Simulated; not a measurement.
# ZrNbB2 (Amm2): a series of runs, part 2 of 2

## (5) Single point, LDA, 12.31 Å³/atom (volume scaled by 0.98)

File input.yaml:

```yaml
crystal:
  lattice:
    - [3.1715439986, 0.0, 0.0]
    - [0.0, 1.7019261501, 4.5611365747]
    - [0.0, -1.7019261501, 4.5611365747]
  atoms:
    - { symbol: Nb, position: [0.5, 0.861774, 0.861774] }
    - { symbol: Zr, position: [0.0, 0.148371, 0.148371] }
    - { symbol: B, position: [0.0, 0.44188, 0.44188] }
    - { symbol: B, position: [0.5, 0.547974, 0.547974] }
hamiltonian:
  xc: lda
  pseudopotentials: { kind: paw }
kpoints:
  mp_grid: { grid: [8, 8, 8] }
scf:
  occupations: { method: fermi_dirac, width: 0.05 }
output:
  forces: true
  stress: true
  eigenvalues: true
```

Launch:

```console
$ dft run input.yaml --threads 2 --pin off --max-ram 5632MiB --backend cpu --events-out ev --progress --plain --runs-dir out
```

Wall time 5.4 s (2 threads of Arm Neoverse V1, shared host); peak memory 0.41 GiB.

It converged, with:

```
Free energy            : -8822.6538 eV
Pressure               : -6.5 GPa
Largest force          : 0.074 eV/Å
Band gap on the k mesh : none (metal or under the smearing width)
```

Caveat: the PAW data sets come from PBE, with cores solved anew for the run's functional, which leaves a small shift of forces and pressure.

## (6) Single point, LDA, 12.56 Å³/atom

Edit input.yaml of step 5 so:

```diff
@@ -2,5 +2,5 @@
   lattice:
-    - [3.1715439986, 0.0, 0.0]
-    - [0.0, 1.7019261501, 4.5611365747]
-    - [0.0, -1.7019261501, 4.5611365747]
+    - [3.192974, 0.0, 0.0]
+    - [0.0, 1.713426, 4.591956]
+    - [0.0, -1.713426, 4.591956]
   atoms:
```

Potentials or basis: built-in PAW.

Launch:

```console
$ dft run input.yaml --threads 2 --pin off --max-ram 5632MiB --backend cpu --events-out ev --progress --plain --runs-dir out
```

Run time: 5.5 s. Hardware: 2 threads of Arm Neoverse V1, shared host; peak memory 0.42 GiB.

Results (log left out):

- Free energy: -8822.5999 eV
- Pressure: -10.6 GPa
- Largest force: 0.143 eV/Å
- Band gap on the k mesh: none (metal or under the smearing width)

Caveat: the PAW data sets come from PBE, with cores solved anew for the run's functional, which leaves a small shift of forces and pressure.

## (7) Single point, LDA, 12.81 Å³/atom (volume scaled by 1.02)

Edit input.yaml of step 6 so:

```diff
@@ -2,5 +2,5 @@
   lattice:
-    - [3.192974, 0.0, 0.0]
-    - [0.0, 1.713426, 4.591956]
-    - [0.0, -1.713426, 4.591956]
+    - [3.2141201394, 0.0, 0.0]
+    - [0.0, 1.7247735228, 4.6223671909]
+    - [0.0, -1.7247735228, 4.6223671909]
   atoms:
```

Launch:

```console
$ dft run input.yaml --threads 2 --pin off --max-ram 5632MiB --backend cpu --events-out ev --progress --plain --runs-dir out
```

Wall time 5.4 s (2 threads of Arm Neoverse V1, shared host); peak memory 0.42 GiB.

Results (log left out):

| Property | Result |
| --- | --- |
| Free energy | -8822.5211 eV |
| Pressure | -14.4 GPa |
| Largest force | 0.229 eV/Å |
| Band gap on the k mesh | none (metal or under the smearing width) |

Caveat: the PAW data sets come from PBE, with cores solved anew for the run's functional, which leaves a small shift of forces and pressure.

## (8) Single point, LDA, 13.06 Å³/atom (volume scaled by 1.04)

Edit input.yaml of step 7 so:

```diff
@@ -2,5 +2,5 @@
   lattice:
-    - [3.2141201394, 0.0, 0.0]
-    - [0.0, 1.7247735228, 4.6223671909]
-    - [0.0, -1.7247735228, 4.6223671909]
+    - [3.2349916343, 0.0, 0.0]
+    - [0.0, 1.7359736646, 4.6523834033]
+    - [0.0, -1.7359736646, 4.6523834033]
   atoms:
@@ -21 +21,5 @@
   eigenvalues: true
+  write_density: true
+  write_potential: true
+  elf: true
+  volumetric_format: npy
```

Launch:

```console
$ dft run input.yaml --threads 2 --pin off --max-ram 5632MiB --backend cpu --events-out ev --progress --plain --runs-dir out
```

Wall time 8.2 s (2 threads of Arm Neoverse V1, shared host); peak memory 0.43 GiB.

The run converged. Its results:

```
Free energy            : -8822.4199 eV
Pressure               : -17.8 GPa
Largest force          : 0.308 eV/Å
Band gap on the k mesh : none (metal or under the smearing width)
```

Caveat: the PAW data sets come from PBE, with cores solved anew for the run's functional, which leaves a small shift of forces and pressure.

## (9) Single point, LDA, 13.31 Å³/atom (volume scaled by 1.06)

Edit input.yaml of step 8 so:

```diff
@@ -2,5 +2,5 @@
   lattice:
-    - [3.2349916343, 0.0, 0.0]
-    - [0.0, 1.7359736646, 4.6523834033]
-    - [0.0, -1.7359736646, 4.6523834033]
+    - [3.2555972321, 0.0, 0.0]
+    - [0.0, 1.7470311199, 4.6820172176]
+    - [0.0, -1.7470311199, 4.6820172176]
   atoms:
```

Potentials or basis: built-in PAW.

Launch:

```console
$ dft run input.yaml --threads 2 --pin off --max-ram 5632MiB --backend cpu --events-out ev --progress --plain --runs-dir out
```

It took 8.2 s on 2 threads of Arm Neoverse V1, shared host; peak memory 0.43 GiB.

Results (log left out):

```yaml
Free_energy: -8822.2983 eV
Pressure: -20.9 GPa
Largest_force: 0.382 eV/Å
Band_gap_on_the_k_mesh: none (metal or under the smearing width)
```

Caveat: the PAW data sets come from PBE, with cores solved anew for the run's functional, which leaves a small shift of forces and pressure.

## (10) Equation of state, LDA

Potentials or basis: built-in PAW.

No new run: the results of the series are fitted here.

What came out:

| Quantity | Value |
| --- | --- |
| Equilibrium volume | 11.96 Å³/atom |
| Bulk modulus at fixed shape and positions | 239 GPa |
| Pressure derivative of the bulk modulus | 3.8 |

Energy against volume, from the lowest point:
```
volume (Å³/atom)  energy (meV/atom)
          11.807               0.97
          12.059               0.00
          12.310               6.60
          12.561              20.07
          12.812              39.78
          13.064              65.09
          13.315              95.47
```

Caveat: the cell was scaled at fixed shape and fractional positions, which overstates the stiffness of a crystal with free parameters, most of all of layers and chains.

## (11) Band structure, r2SCAN

File input.yaml:

```yaml
crystal:
  lattice:
    - [3.192974, 0.0, 0.0]
    - [0.0, 1.713426, 4.591956]
    - [0.0, -1.713426, 4.591956]
  atoms:
    - { symbol: Nb, position: [0.5, 0.861774, 0.861774] }
    - { symbol: Zr, position: [0.0, 0.148371, 0.148371] }
    - { symbol: B, position: [0.0, 0.44188, 0.44188] }
    - { symbol: B, position: [0.5, 0.547974, 0.547974] }
hamiltonian:
  xc: r2scan
  pseudopotentials: { kind: paw }
kpoints:
  mp_grid: { grid: [8, 8, 8] }
  band_path:
    path:
      - [[0.0, 0.0, 0.0], [0.0, 0.2848076961, -0.2848076961], [0.0, 0.0, -0.5], [-0.5, 0.0, -0.5], [-0.5, 0.2848076961, -0.2848076961], [-0.5, 0.0, 0.0], [0.0, 0.0, 0.0], [0.0, -0.5, -0.5], [0.0, -0.2848076961, -0.7151923039], [-0.5, -0.2848076961, -0.7151923039], [-0.5, -0.5, -0.5], [0.0, -0.5, -0.5]]
      - [[-0.5, 0.0, 0.0], [-0.5, -0.5, -0.5]]
    npoints: 14
scf:
  occupations: { method: fermi_dirac, width: 0.05 }
  n_extra_bands: 10
output:
  forces: true
  stress: true
  eigenvalues: true
  fatbands: false
```

Launch:

```console
$ dft run input.yaml --threads 2 --pin off --max-ram 5632MiB --backend cpu --events-out ev --progress --plain --runs-dir out
```

It took 29 s on 2 threads of Arm Neoverse V1, shared host; peak memory 0.58 GiB.

Results (log left out):

| Item | Value |
| --- | --- |
| Free energy | -9074.9075 eV |
| Pressure | -2.0 GPa |
| Largest force | 0.036 eV/Å |
| Band gap on the k mesh | none (metal or under the smearing width) |

Forces on the atoms (eV/Å):
```
Nb   0.000  0.000  0.017
Zr   0.000  0.000  0.010
B    0.000  0.000  0.009
B    0.000  0.000 -0.036
```

Stress tensor (GPa, compression positive):
```
-1.62  0.00  0.00
 0.00 -2.42  0.00
 0.00  0.00 -1.83
```

Levels at the corners of the path, in eV from the Fermi level:
| point | band 12 | band 13 | band 14 | band 15 | band 16 | band 17 | band 18 | band 19 | band 20 | band 21 |
| --- | --- | --- | --- | --- | --- | --- | --- | --- | --- | --- |
| Γ | -2.75 | -2.24 | -2.24 | 0.01 | 1.21 | 1.80 | 2.26 | 3.08 | 4.29 | 4.77 |
| X | -3.20 | -2.68 | -1.44 | -0.10 | 0.80 | 0.85 | 1.97 | 3.02 | 4.82 | 4.89 |
| S | -3.14 | -3.03 | -1.63 | 0.05 | 0.28 | 1.52 | 2.41 | 2.93 | 3.96 | 4.82 |
| R | -3.66 | -2.69 | -2.65 | -0.44 | -0.41 | 3.43 | 4.44 | 5.13 | 6.05 | 6.78 |
| A | -3.94 | -2.61 | -2.50 | -0.28 | -0.27 | 3.11 | 4.38 | 4.39 | 5.88 | 6.59 |
| Z | -2.77 | -2.73 | -2.47 | -1.42 | -0.73 | 3.84 | 3.90 | 4.61 | 4.76 | 5.11 |
| Γ | -2.75 | -2.24 | -2.24 | 0.01 | 1.21 | 1.80 | 2.26 | 3.08 | 4.29 | 4.77 |
| Y | -2.57 | -2.42 | -2.40 | -0.81 | 1.95 | 2.45 | 2.85 | 3.03 | 4.27 | 4.83 |
| X1 | -3.20 | -2.68 | -1.44 | -0.10 | 0.80 | 0.85 | 1.97 | 3.02 | 4.82 | 4.89 |
| A1 | -3.94 | -2.61 | -2.50 | -0.28 | -0.27 | 3.11 | 4.38 | 4.39 | 5.88 | 6.59 |
| T | -3.02 | -2.03 | -1.30 | -0.74 | -0.17 | 0.69 | 1.74 | 1.97 | 2.09 | 4.49 |
| Y | -2.57 | -2.42 | -2.40 | -0.81 | 1.95 | 2.45 | 2.85 | 3.03 | 4.27 | 4.83 |
| Z | -2.77 | -2.73 | -2.47 | -1.42 | -0.73 | 3.84 | 3.90 | 4.61 | 4.76 | 5.11 |
| T | -3.02 | -2.03 | -1.30 | -0.74 | -0.17 | 0.69 | 1.74 | 1.97 | 2.09 | 4.49 |

Caveat: the PAW data sets come from PBE, with cores solved anew for the run's functional, which leaves a small shift of forces and pressure.

## (12) Summary

```csv
task,level,cutoff (eV),points for each segment of the path,gap on the mesh (eV),pressure (GPa),largest force (eV/Å)
band structure,LDA,420,14,none,-10.6,0.14
equation of state,LDA,420,-,-,-,-
band structure,r2SCAN,500,14,none,-2.0,0.04
```

Alike in all rows: potentials or basis built-in PAW; no spin polarisation; cell as given; k mesh 8 × 8 × 8; smearing fermi-dirac 0.05 eV.

Caveats: the PAW data sets come from PBE, with cores solved anew for the run's functional, which leaves a small shift of forces and pressure (some runs); the cell was scaled at fixed shape and fractional positions, which overstates the stiffness of a crystal with free parameters, most of all of layers and chains (some runs).

Absolute energies hang on the potentials; compare differences alone.
